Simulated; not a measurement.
# TiBr3F: reading failed and doubtful runs

3 inputs were typed for TiBr3F. Each is run as it stands; the log then has to tell whether the result can be used.

Program: an electronic-structure code, Gaussian basis. Level of theory: the settings change from run to run. These are calculated values, not measurements.

## Step 1: The molecule

The geometry comes from an earlier relaxation with PBE0-D4 in a triple-zeta def2 set; it is a stationary point.

5 atoms, charge 0, spin multiplicity 1.

Atoms are counted from 1 here; the program's logs count them from 0.

Bond lengths: F1–Ti2 1.730 Å, Ti2–Br3 2.319 Å, Ti2–Br4 2.319 Å, Ti2–Br5 2.319 Å. Angles: F1–Ti2–Br3 109.4°, F1–Ti2–Br4 109.4°, F1–Ti2–Br5 109.4°, Br3–Ti2–Br4 109.5°, Br3–Ti2–Br5 109.5°, Br4–Ti2–Br5 109.5°.

## Step 2: Attempt 1

The input, in.yaml:

```yaml
crystal:
  periodic: [false, false, false]
  atoms:
    - {symbol: F, position_ang: [-0.189950, -0.064263, 1.088536]}
    - {symbol: Ti, position_ang: [-0.005384, -0.012327, 0.063732]}
    - {symbol: Br, position_ang: [1.038159, -0.864555, -0.286627]}
    - {symbol: Br, position_ang: [-1.164069, -0.462798, -0.602869]}
    - {symbol: Br, position_ang: [0.377159, 1.293608, -0.335546]}
basis:
  gaussian: {orbitals: "6-31G*", final_grid: {core_spheres: 20, valence_spheres: 16, degree: 47}, point_charges: [{charge: 0.50, position_ang: [5.042, 0.648, 0.383]}]}
hamiltonian: {xc: {name: PBE0-DH}}
```

Command:

```console
dft run in.yaml --threads 4 --pin off --events-out ev --progress --plain --max-ram 11315MiB
```

What it wrote:

```text
Functional definition: PBE0-DH
  name "PBE0-DH"
  cite "Brémond & Adamo, J. Chem. Phys. 135, 024106 (2011) doi:10.1063/1.3604569"
  cite "Perdew, Burke & Ernzerhof, Phys. Rev. Lett. 77, 3865 (1996) doi:10.1103/PhysRevLett.77.3865"
  parameter a = 1/2
  parameter c = 1/8
  exchange = (1 - a)*pbe_x + a*exact_x
  correlation = (1 - c)*pbe_c + c*(mp2_os + mp2_ss)
1486 factors; integrals over basis functions are off by at most 6.7e-4 eV
mean field evaluation 1: about -235768.4239 eV, gradient 1.5e2 eV
mean field evaluation 2: about -235768.5587 eV, gradient 1.5e2 eV
mean field evaluation 4: about -235793.4833 eV, gradient 1.9e1 eV
mean field evaluation 8: about -235794.2357 eV, gradient 2.3e-1 eV
mean field evaluation 16: about -235794.2405 eV, gradient 3.7e-4 eV
mean field -235794.24051623 eV, -8665.2785118949 hartree, gradient 2.7e-6 eV, S^2 0.000000; 0 other end points of the search recorded, 0 dependent functions left out
33 core orbitals not correlated: weight in the atoms' cores, before any rotation towards them, 1.000 or more for the frozen orbitals, at most 0.000 for the correlated occupied ones
reference -235794.24054116 eV, -8665.2785128108 hartree; 35, 35 occupied and 88, 88 virtual orbitals, 1486 factors
second order -50.14429829 eV of doubles, -0.00000000 eV of singles
Total energy: -235800.50857844 eV, -8665.5088589325 hartree
```

Run time: 6.5 s. Hardware: 4 threads of Intel Xeon Platinum 8488C, shared host; peak memory 0.64 GiB.

What is wrong: The run converged, but a converged run isn't a right one. The geometry is squeezed well below its size. The shortest distance is 1.04 Å (F1–Ti2), against 1.73 Å in the relaxed molecule. Its energy is no property of the relaxed molecule. To mend it, use the relaxed coordinates, and remove the point charge.

## Step 3: Attempt 2

The input, in.yaml:

```yaml
crystal:
  periodic: [false, false, false]
  atoms:
    - {symbol: F, position_ang: [-0.162814, -0.074974, 1.269958]}
    - {symbol: Ti, position_ang: [-0.005384, -0.012327, 0.074354]}
    - {symbol: Br, position_ang: [1.038159, -0.864555, -0.286627]}
    - {symbol: Br, position_ang: [-1.164069, -0.462798, -0.703347]}
    - {symbol: Br, position_ang: [0.377159, 1.293608, -0.287611]}
basis:
  gaussian: {orbitals: def2-SVPD}
hamiltonian: {xc: {name: B3LYP5}}
output: {forces: true}
```

Same command.

What it wrote, cut to the lines that bear on the results:

```text
Functional definition: B3LYP5
  name "B3LYP5"
  cite "Stephens, Devlin, Chabalowski & Frisch, J. Phys. Chem. 98, 11623 (1994) doi:10.1021/j100096a001"
  cite "Becke, Phys. Rev. A 38, 3098 (1988) doi:10.1103/PhysRevA.38.3098"
  cite "Lee, Yang & Parr, Phys. Rev. B 37, 785 (1988) doi:10.1103/PhysRevB.37.785"
  cite "Vosko, Wilk & Nusair, Can. J. Phys. 58, 1200 (1980) doi:10.1139/p80-159"
[...]
1749 factors; integrals over basis functions are off by at most 5.9e-4 eV
[...]
mean field -235845.60660443 eV, -8667.1661808191 hartree, gradient 4.5e-5 eV, S^2 0.000000; 0 other end points of the search recorded, 0 dependent functions left out
[...]
reference -235845.60683457 eV, -8667.1661892764 hartree; 68, 68 occupied and 112, 112 virtual orbitals, 1749 factors
Total energy: -235845.60683457 eV, -8667.1661892764 hartree
Atom 0 at    -0.162814    -0.074974     1.269958 Å, force   -10.666668    -3.837372    71.721638 eV/Å
Atom 1 at    -0.005384    -0.012327     0.074354 Å, force   -29.423137    -0.937325    20.082588 eV/Å
Atom 2 at     1.038159    -0.864555    -0.286627 Å, force    82.276144   -67.575471   -25.378449 eV/Å
Atom 3 at    -1.164069    -0.462798    -0.703347 Å, force   -68.482802   -24.641348   -41.832141 eV/Å
Atom 4 at     0.377159     1.293608    -0.287611 Å, force    26.296463    96.991515   -24.593636 eV/Å
Dipole moment:    -0.025795    -0.022561     0.328924 e Å
```

Wall time 4.8 s (4 threads of Intel Xeon Platinum 8488C, shared host); peak memory 0.78 GiB.

Diagnosis: It ended without an error, which proves nothing about the input. The geometry is squeezed well below its size. The shortest distance is 1.21 Å (F1–Ti2), against 1.73 Å in the relaxed molecule. Its energy is no property of the relaxed molecule. Cure: use the relaxed coordinates.

## Step 4: Attempt 3

The input, in.yaml:

```yaml
crystal:
  periodic: [false, false, false]
  atoms:
    - {symbol: F, position_ang: [-0.225351, -0.121886, 1.771130]}
    - {symbol: Ti, position_ang: [-0.001472, -0.141905, 0.175456]}
    - {symbol: Br, position_ang: [1.701339, -1.429659, -0.408012]}
    - {symbol: Br, position_ang: [-1.982010, -0.760817, -1.037305]}
    - {symbol: Br, position_ang: [0.558808, 2.146748, -0.485694]}
basis:
  gaussian: {orbitals: cc-pVDZ}
total_charge: -3
magnetization: {spin_polarized: true, initial_magnetization: 1}
hamiltonian: {xc: {name: B2GP-PLYP}}
accuracy: high
output: {forces: true}
```

Launched as before.

What it wrote:

```text
Functional definition: B2GP-PLYP
  name "B2GP-PLYP"
  cite "Karton, Tarnopolsky, Lamère, Schatz & Martin, J. Phys. Chem. A 112, 12868 (2008) doi:10.1021/jp801805p"
  cite "Becke, Phys. Rev. A 38, 3098 (1988) doi:10.1103/PhysRevA.38.3098"
  cite "Lee, Yang & Parr, Phys. Rev. B 37, 785 (1988) doi:10.1103/PhysRevB.37.785"
  parameter a = 0.65
  parameter c = 0.36
  exchange = (1 - a)*b88_x + a*exact_x
  correlation = (1 - c)*lyp_c + c*(mp2_os + mp2_ss)
2918 factors; integrals over basis functions are off by at most 4.6e-9 eV
mean field evaluation 1: about -235879.1493 eV, gradient 5.0e1 eV
mean field evaluation 2: about -235879.4760 eV, gradient 5.0e1 eV
mean field evaluation 4: about -235850.8727 eV, gradient 9.9e1 eV
mean field evaluation 8: about -235898.2913 eV, gradient 8.9e0 eV
mean field evaluation 16: about -235898.9124 eV, gradient 2.9e-1 eV
mean field evaluation 32: about -235899.0126 eV, gradient 2.1e-2 eV
Error: SIGTERM received: run cancelled behind 53 evaluations of the mean field
```

Run time: 92 s. Hardware: 4 threads of Intel Xeon Platinum 8488C, shared host.

**Diagnosis.** The run hit its time limit. The charge is far from anything that the molecule holds. The typed spin has to follow the charge. Its coordinates are also moved off the relaxed structure (shortest distance 1.61 Å, against 1.73 Å), and have to be restored too. It asks for charge -3; the species has 0. Fix: type the charge that the molecule really has.

## Step 5: Summary

| attempt | level | ended | cause | time |
| --- | --- | --- | --- | --- |
| 1 | PBE0-DH/6-31G* | converged | the geometry is squeezed well below its size | 6.5 s |
| 2 | B3LYP5/def2-SVPD | converged | the geometry is squeezed well below its size | 4.8 s |
| 3 | B2GP-PLYP/cc-pVDZ | timeout | the charge is far from anything that the molecule holds | 92 s |

**Reading.** 2 converged, 1 timeout. The dangerous case is the input that converges on a wrong geometry, charge, spin, basis or grid: often only a look at the input shows it.
